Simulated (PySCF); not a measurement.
# BBrCl2 (bromodichloroborane): B2PLYP/cc-pVDZ

Aim: the vertical singlet–triplet gap of BBrCl2 (bromodichloroborane) at B2PLYP/cc-pVDZ, from 2 runs. Input form: a Python script.

Program for the calculation: PySCF 2.14.0.

2 further runs of the same task are left out: 2 set aside as unsound or not needed.

**1. The molecule**

BBrCl2: 4 atoms, total charge 0, spin state singlet. SMILES: `ClB(Cl)Br`. The shape is that of a PBE0-D4/def2-TZVP optimisation.

Bond lengths: Cl1–B2 1.735 Å, B2–Cl3 1.735 Å, B2–Br4 1.901 Å. Angles: Cl1–B2–Cl3 120.1°, Cl1–B2–Br4 119.9°, Cl3–B2–Br4 119.9°.

**2. A single-point energy at B2PLYP/cc-pVDZ**

Contents of calc.py:

```python
from pyscf import gto, dft, mp

mol = gto.M(
    atom=[
    ('Cl', (0.582100, 0.666000, 1.510800)),
    ('B', (0.037200, -0.038100, 0.022100)),
    ('Cl', (0.444300, -1.679200, -0.365600)),
    ('Br', (-1.008100, 0.991100, -1.187600)),
],
    charge=0,
    max_memory=1860,
    verbose=4,
    basis='cc-pvdz',
)

myscf = dft.RKS(mol, xc='0.53*HF + 0.47*B88, 0.73*LYP')
myscf.conv_tol = 1e-10
myscf.grids.level = 5
myscf.kernel()
if not myscf.converged:
    myscf = myscf.newton().run(myscf.mo_coeff, myscf.mo_occ)

pt = mp.MP2(myscf, frozen=20).run()
e_final = myscf.e_tot + 0.27 * pt.e_corr
print('PT2 part  %.8f' % (0.27 * pt.e_corr))
print('E = %.10f Eh' % e_final)
```

On the command line:

```sh
$ OMP_NUM_THREADS=1 python calc.py
```

What it wrote:

```text
PySCF version 2.14.0

[INPUT] num. atoms = 4
[INPUT] num. electrons = 74
[INPUT] charge = 0
[INPUT] spin (= nelec alpha-beta = 2S) = 0
[INPUT] symmetry False subgroup None
[INPUT] Mole.unit = angstrom
[INPUT] Symbol           X                Y                Z      unit          X                Y                Z       unit  Magmom
[INPUT]  1 Cl     0.582100000000   0.666000000000   1.510800000000 AA    1.100009577109   1.258557598960   2.854998228993 Bohr   0.0
[INPUT]  2 B      0.037200000000  -0.038100000000   0.022100000000 AA    0.070297811834  -0.071998565346   0.041762947353 Bohr   0.0
[INPUT]  3 Cl     0.444300000000  -1.679200000000  -0.365600000000 AA    0.839605317144  -3.173228108370  -0.690883871141 Bohr   0.0
[INPUT]  4 Br    -1.008100000000   0.991100000000  -1.187600000000 AA   -1.905032906174   1.872907562056  -2.244238745533 Bohr   0.0

nuclear repulsion = 351.409229285603
number of shells = 21
number of NR pGTOs = 185
number of NR cGTOs = 77
basis = cc-pvdz
ecp = {}

******** <class 'pyscf.dft.rks.RKS'> ********
method = RKS
initial guess = minao
damping factor = 0
level_shift factor = 0
DIIS = <class 'pyscf.scf.diis.CDIIS'>
diis_start_cycle = 1
diis_space = 8
diis_damp = 0
SCF conv_tol = 1e-10
SCF conv_tol_grad = None
SCF max_cycles = 50
direct_scf = True
direct_scf_tol = 1e-13
XC library pyscf.dft.libxc version 7.0.0
    S. Lehtola, C. Steigemann, M. J.T. Oliveira, and M. A.L. Marques.,  SoftwareX 7, 1–5 (2018)
XC functionals = 0.53*HF + 0.47*B88, 0.73*LYP
    A. D. Becke.,  Phys. Rev. A 38, 3098 (1988)
    C. Lee, W. Yang, and R. G. Parr.,  Phys. Rev. B 37, 785 (1988)
    B. Miehlich, A. Savin, H. Stoll, and H. Preuss.,  Chem. Phys. Lett. 157, 200 (1989)
radial grids:
    Treutler-Ahlrichs [JCP 102, 346 (1995); DOI:10.1063/1.469408] (M4) radial grids

becke partition: Becke, JCP 88, 2547 (1988); DOI:10.1063/1.454033
pruning grids: <function nwchem_prune>
grids dens level: 5
symmetrized grids: False
atomic radii adjust function: <function treutler_atomic_radii_adjust>
small_rho_cutoff = 0
Set gradient conv threshold to 1e-05
Initial guess from minao.
tot grids = 173992
init E= -3518.11367199289
  HOMO = -0.346727012720413  LUMO = -0.0240764854421756  gap/eV = 8.77977
cycle= 1 E= -3518.54852714709  delta_E= -0.435  |g|= 0.39  |ddm|= 1.78
  HOMO = -0.357271284808179  LUMO = -0.0694636426336466  gap/eV = 7.83164
cycle= 2 E= -3518.54195152334  delta_E= 0.00658  |g|= 0.449  |ddm|= 0.691
  HOMO = -0.35345977105171  LUMO = -0.00726464972359442  gap/eV = 9.42045
cycle= 3 E= -3518.59841891713  delta_E= -0.0565  |g|= 0.0189  |ddm|= 0.354
  HOMO = -0.355390519386959  LUMO = -0.00822618758575899  gap/eV = 9.44682
cycle= 4 E= -3518.59856748862  delta_E= -0.000149  |g|= 0.00744  |ddm|= 0.0285
  HOMO = -0.35519659149236  LUMO = -0.00702738461947217  gap/eV = 9.47417
cycle= 5 E= -3518.59858514402  delta_E= -1.77e-05  |g|= 0.00127  |ddm|= 0.0097
  HOMO = -0.354998661248697  LUMO = -0.0072136989772591  gap/eV = 9.46371
cycle= 6 E= -3518.59858570255  delta_E= -5.59e-07  |g|= 0.000338  |ddm|= 0.00184
  HOMO = -0.355082591081266  LUMO = -0.00725232392426078  gap/eV = 9.46494
cycle= 7 E= -3518.59858573802  delta_E= -3.55e-08  |g|= 4.25e-05  |ddm|= 0.000415
  HOMO = -0.355076480594406  LUMO = -0.00724095144656367  gap/eV = 9.46509
cycle= 8 E= -3518.5985857393  delta_E= -1.28e-09  |g|= 7.1e-06  |ddm|= 8.89e-05
  HOMO = -0.355076370337061  LUMO = -0.0072401764576373  gap/eV = 9.46510
cycle= 9 E= -3518.59858573934  delta_E= -4.27e-11  |g|= 1.9e-06  |ddm|= 1.69e-05
  HOMO = -0.35507627297675  LUMO = -0.00724050074519988  gap/eV = 9.46509
Extra cycle  E= -3518.59858573933  delta_E= 1.82e-11  |g|= 1.21e-06  |ddm|= 2.87e-06
converged SCF energy = -3518.59858573933

******** <class 'pyscf.mp.mp2.RMP2'> ********
nocc = 17, nmo = 57
frozen orbitals 20
E(RMP2) = -3519.18880863265  E_corr = -0.590222893322109
E(SCS-RMP2) = -3519.15975132753  E_corr = -0.561165588208249
E_corr(same-spin) = -0.169732942821095
E_corr(oppo-spin) = -0.420489950501014
PT2 part  -0.15936018
E = -3518.7579459205 Eh
```

Wall time 14 s (1 thread of Arm Neoverse V1, shared host); peak memory 0.41 GiB.

**3. The triplet at the same level**

Contents of calc.py:

```python
from pyscf import gto, dft, mp

system = gto.Mole()
system.atom = [
    ('Cl', (0.582100, 0.666000, 1.510800)),
    ('B', (0.037200, -0.038100, 0.022100)),
    ('Cl', (0.444300, -1.679200, -0.365600)),
    ('Br', (-1.008100, 0.991100, -1.187600)),
]
system.basis = 'cc-pvdz'
system.spin = 2
system.verbose = 3
system.max_memory = 1860
system.build()

myscf = dft.UKS(system)
myscf.xc = '0.53*HF + 0.47*B88, 0.73*LYP'
myscf.grids.level = 5
myscf.conv_tol = 1e-10
myscf.kernel()
if not myscf.converged:
    myscf = myscf.newton().run(myscf.mo_coeff, myscf.mo_occ)

pt = mp.MP2(myscf, frozen=20).run()
e_tot = myscf.e_tot + 0.27 * pt.e_corr
print('PT2 part  %.8f' % (0.27 * pt.e_corr))
print('E = %.10f Eh' % e_tot)
```

On the command line:

```sh
$ OMP_NUM_THREADS=1 python calc.py
```

What it wrote:

```text
WARN: HOMO -0.0240764854421742 >= LUMO -0.346727012720412

WARN: HOMO -0.163532942470452 >= LUMO -0.252879074887313

WARN: HOMO -0.154679416358886 >= LUMO -0.232396169949041

WARN: HOMO -0.155894693884041 >= LUMO -0.225338555641115

WARN: HOMO -0.160218614081194 >= LUMO -0.225695894698356

WARN: HOMO -0.160169707999168 >= LUMO -0.226063626467365

WARN: HOMO -0.160237539774523 >= LUMO -0.225746160931302

WARN: HOMO -0.160193662601555 >= LUMO -0.22570893439948

WARN: HOMO -0.160134836207753 >= LUMO -0.225762151255209

WARN: HOMO -0.1600395677148 >= LUMO -0.225730251464184

WARN: HOMO -0.160031572694777 >= LUMO -0.225734316080194

WARN: HOMO -0.160024407529984 >= LUMO -0.225733579717339

WARN: HOMO -0.160025279107801 >= LUMO -0.225733717124323

WARN: HOMO -0.160025848222216 >= LUMO -0.225733748681143

WARN: HOMO -0.160025225853799 >= LUMO -0.225733849728248

converged SCF energy = -3518.39299108467  <S^2> = 2.0125354  2S+1 = 3.0083453
E(UMP2) = -3518.98405017941  E_corr = -0.591059094731341
E(SCS-UMP2) = -3518.95244651991  E_corr = -0.559455435233234
PT2 part  -0.15958596
E = -3518.5525770403 Eh
```

It took 33 s on 1 thread of Arm Neoverse V1, shared host; peak memory 0.42 GiB.

**4. Summary of results**

At B2PLYP/cc-pVDZ, 20 core orbitals frozen:

| quantity | value |
| --- | --- |
| singlet: total energy | -3518.75795 Eh |
| singlet: dipole moment (SCF part) | 0.01 D |
| singlet: HOMO energy (SCF part's orbitals) | -9.66 eV |
| singlet: LUMO energy (SCF part's orbitals) | -0.20 eV |
| singlet: HOMO–LUMO gap (SCF part's orbitals) | 9.47 eV |
| triplet: total energy | -3518.55258 Eh |
| triplet: dipole moment (SCF part) | 2.72 D |
| triplet: HOMO energy (SCF part's orbitals) (highest over α and β) | -4.35 eV |
| triplet: ⟨S²⟩ | 2.013 |
| vertical energy of the triplet above the singlet | 5.588 eV |

What this shows: At this shape the triplet lies 5.59 eV (539 kJ/mol) above the singlet.
